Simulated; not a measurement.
A first try at a relaxation of cell and ions of HfO2, space group P4_2/mnm, using the DFT code, driven from Python.

Run as a notebook:

In [1]:
```python
from pathlib import Path

import dft as az
from ase.data import atomic_numbers
import numpy as np
from pymatgen.core import Structure
from pymatgen.core import Lattice, Structure
from pymatgen.io.ase import AseAtomsAdaptor
from scipy.ndimage import map_coordinates
import spglib
```

In [2]:
```python
def edges_and_angles(cell):
    cell = np.asarray(cell)
    a, b, c = np.linalg.norm(cell, axis=1)
    cosines = cell[1] @ cell[2] / (b * c), cell[0] @ cell[2] / (a * c), cell[0] @ cell[1] / (a * b)
    return (a, b, c, *np.degrees(np.arccos(cosines)))

pmg_structure = Structure(
    Lattice([(4.813533, 0.0, 0.0), (0.0, 4.813533, 0.0), (0.0, 0.0, 3.205415)]),
    ["Hf", "Hf", "O", "O", "O", "O"],
    [
        (0.0, 0.0, 0.0),
        (0.5, 0.5, 0.5),
        (0.194955, 0.805045, 0.5),
        (0.305045, 0.305045, 0.0),
        (0.694955, 0.694955, 0.0),
        (0.805045, 0.194955, 0.5),
    ],
)
system = az.Crystal.from_ase(AseAtomsAdaptor.get_atoms(pmg_structure))
```

In [3]:
```python
# shape and ions at fixed volume
calc = (
    system.calculation()
    .functional("pbesol")
    .occupations("mv")
    .kpoints(4, 4, 6)
    .basis(18 * az.Ha)
    .relax(force_tolerance=0.005, max_steps=30, fix_cell=["volume"])
    .density()
    .potential()
    .electron_localization_function()
    .output_files(volumetric_format="npy")
)
steps = []
```
```text
Traceback (most recent call last):
  File "<cell 3>", line 5, in <module>
    .occupations("mv")
     ~~~~~~~~~~~^^^^^^
  ...
dft.errors.InputError: .occupations('mv'): not one of fermi_dirac, gaussian, methfessel_paxton, cold, fixed, tetrahedron, tetrahedron_uncorrected, explicit  [scf.occupations.method]
```

Why does it end like this?

The fault: the smearing's name isn't one that the program knows. The correction:

```diff
--- before
+++ after
@@
     .functional("pbesol")
-    .occupations("mv")
+    .occupations("fixed")
     .kpoints(4, 4, 6)
```

Run as a notebook:

(earlier cells as before)

```python
# shape and ions at fixed volume
calc = (
    system.calculation()
    .functional("pbesol")
    .occupations("fixed")
    .kpoints(4, 4, 6)
    .basis(18 * az.Ha)
    .relax(force_tolerance=0.005, max_steps=30, fix_cell=["volume"])
    .density()
    .potential()
    .electron_localization_function()
    .output_files(volumetric_format="npy")
)
steps = []
```

```python
def collect(event):
    if event["event"] == "relax_step":
        steps.append(event["data"])
```

```python
outcome = calc.session().plan().execute(on_event=collect)
data = outcome.report
```

```python
outcome.unlabelled_reasons
```

```python
outcome.lattice.cell_ang
```

    array([[ 4.81437382e+00, -1.37841630e-35,  0.00000000e+00],
           [-1.37841630e-35,  4.81437382e+00,  0.00000000e+00],
           [ 0.00000000e+00,  0.00000000e+00,  3.20429545e+00]])

```python
data["mixing_algorithm"], data["preconditioner"], data["eigensolver"]
```

    ('MSR1', 'Resta', 'band_cg')

```python
print("step   energy (eV)     max comp. (eV/A)   P (GPa)  SCF")
for s in steps:
    print(f"{s['step']:4d} {s['lagrangian_ev']:15.5f} {s['allowed_force_max_ev_ang']:12.4f} {s['pressure_gpa']:10.3f} {s['n_scf']:5d}")
```

    step   energy (eV)     max comp. (eV/A)   P (GPa)  SCF
       1    -33450.25409       0.0107      1.860     7
       2    -33450.25410       0.0038      1.876     6
       3    -33450.25412       0.0007      1.861     4
       4    -33450.25412       0.0007      1.861     4

```python
first, last = steps[0], steps[-1]
symbols = [site.symbol for site in outcome.lattice.sites]
print(f"energy gained {first['lagrangian_ev'] - last['lagrangian_ev']:.4f} eV in {len(steps) - 1} steps")
for label, vectors in (("before", first["cell_ang"]), ("after", outcome.lattice.cell_ang)):
    print(label, "a b c (A) {:.4f} {:.4f} {:.4f}  angles {:.2f} {:.2f} {:.2f}".format(*edges_and_angles(vectors)), f" V = {abs(np.linalg.det(vectors)):.3f} A^3")
print("final stress xx yy zz (GPa, compression positive):", np.round(np.diag(data["stress_gpa"]), 3) + 0.0)
```

    energy gained 0.0000 eV in 3 steps
    before a b c (A) 4.8135 4.8135 3.2054  angles 90.00 90.00 90.00  V = 74.270 A^3
    after a b c (A) 4.8144 4.8144 3.2043  angles 90.00 90.00 90.00  V = 74.270 A^3
    final stress xx yy zz (GPa, compression positive): [1.857 1.857 1.87 ]

```python
change = np.array(last["positions_ang"]) @ np.linalg.inv(last["cell_ang"]) - np.array(first["positions_ang"]) @ np.linalg.inv(first["cell_ang"])
moved = np.linalg.norm(change @ np.array(last["cell_ang"]), axis=1)
print("displacement within the cell, strain taken out (A):", " ".join(f"{s}:{d:.3f}" for s, d in zip(symbols, moved)))
```

    displacement within the cell, strain taken out (A): Hf:0.000 Hf:0.000 O:0.001 O:0.001 O:0.001 O:0.001

```python
fractions = [site.position_frac for site in outcome.lattice.sites]
numbers = [atomic_numbers[s] for s in symbols]
for tolerance in (1e-3, 1e-2, 1e-1):
    print(f"space group at {tolerance} A:", spglib.get_spacegroup((outcome.lattice.cell_ang, fractions, numbers), symprec=tolerance))
```

    space group at 0.001 A: P4_2/mnm (136)
    space group at 0.01 A: P4_2/mnm (136)
    space group at 0.1 A: P4_2/mnm (136)

```python
energy = data["free_energy_ev"]
print("F of the HfO2 cell: {:.6f} eV = {:.6f} Ry = {:.6f} Ha".format(energy, energy / 13.605693, energy / 27.211386))
print("Fermi level {:.4f} eV, {} k-points, {} symmetry operations".format(data["fermi_energy_ev"], data["n_kpoints"], data["n_symmetry_ops"]))
```

    F of the HfO2 cell: -33450.254118 eV = -2458.548353 Ry = -1229.274177 Ha
    Fermi level 12.5167 eV, 24 k-points, 16 symmetry operations

```python
folder = Path(outcome.write_results("fields"))
print("densities in e/A^3, potentials in eV, ELF without unit")
for name in sorted(p.name for p in folder.glob("*.npy")):
    field = np.load(folder / name)
    print(f"{name:16s} {str(field.shape):16s} min {field.min():10.4f}  mean {field.mean():10.4f}  max {field.max():10.4f}")
```

    densities in e/A^3, potentials in eV, ELF without unit
    elf.npy          (36, 36, 24)     min     0.0123  mean     0.3215  max     0.8549
    rho.npy          (36, 36, 24)     min     0.0285  mean     1.0233  max    35.5165
    v_es.npy         (36, 36, 24)     min   -45.5262  mean     8.6275  max    19.0270
    v_tot.npy        (36, 36, 24)     min   -70.9834  mean    -2.7277  max    14.1779

```python
final = Structure(outcome.lattice.cell_ang, [s.symbol for s in outcome.lattice.sites], [s.position_frac for s in outcome.lattice.sites])
# the grid holds the pseudo-density, which differs from the true one inside the cores
rho = outcome.density()
total = sum(channel.density_e_per_ang3 for channel in rho.channels[:2])
grid_cell = np.asarray(rho.fft_grid_basis) @ outcome.lattice.cell_ang
partner = min(final.get_neighbors(final[0], 5.0), key=lambda n: n.nn_distance)
line = np.linspace(final[0].coords, partner.coords, 9)
points = (line @ np.linalg.inv(grid_cell)) * rho.dims
values = map_coordinates(total, points.T, order=3, mode="grid-wrap")
print(f"from {final[0].specie} to {partner.specie}, {partner.nn_distance:.3f} A")
for t, value in zip(np.linspace(0, partner.nn_distance, 9), values):
    print(f"{t:7.3f} A  {value:9.4f} e/A^3")
```

    from Hf to O, 2.076 A
      0.000 A    35.5165 e/A^3
      0.260 A    26.5970 e/A^3
      0.519 A    11.1514 e/A^3
      0.779 A     2.7682 e/A^3
      1.038 A     0.7816 e/A^3
      1.298 A     1.0391 e/A^3
      1.557 A     2.9416 e/A^3
      1.817 A     6.3296 e/A^3
      2.076 A     7.6490 e/A^3

Reading the output:
- Absolute energies stand on the zero of these potentials, so only differences at equal settings mean something. A total without «per atom» is that of the cell as typed.
- The run is spin-unpolarised.
- Part of the cell is held or a pressure is applied, so the end point needn't be the zero-pressure lattice.
- The Fermi level of a run with fixed occupations marks the highest occupied state on its mesh, not mid-gap.
- Only differences from the Fermi energy are physical; the zero of the scale is a convention.
- Energies along a relaxation are free energies. 
- Spin-orbit coupling, which matters for elements this heavy, is left out.
- Grid values close to the nuclei reflect the PAW or pseudopotential construction, not the all-electron fields.
- This cell is a computed structure, which may not be the phase found in nature.
- Wall time of the script: 22 s on 1 thread of Intel(R) Xeon(R) Processor @ 2.30GHz, with other jobs on the host, peak memory 0.66 GiB.
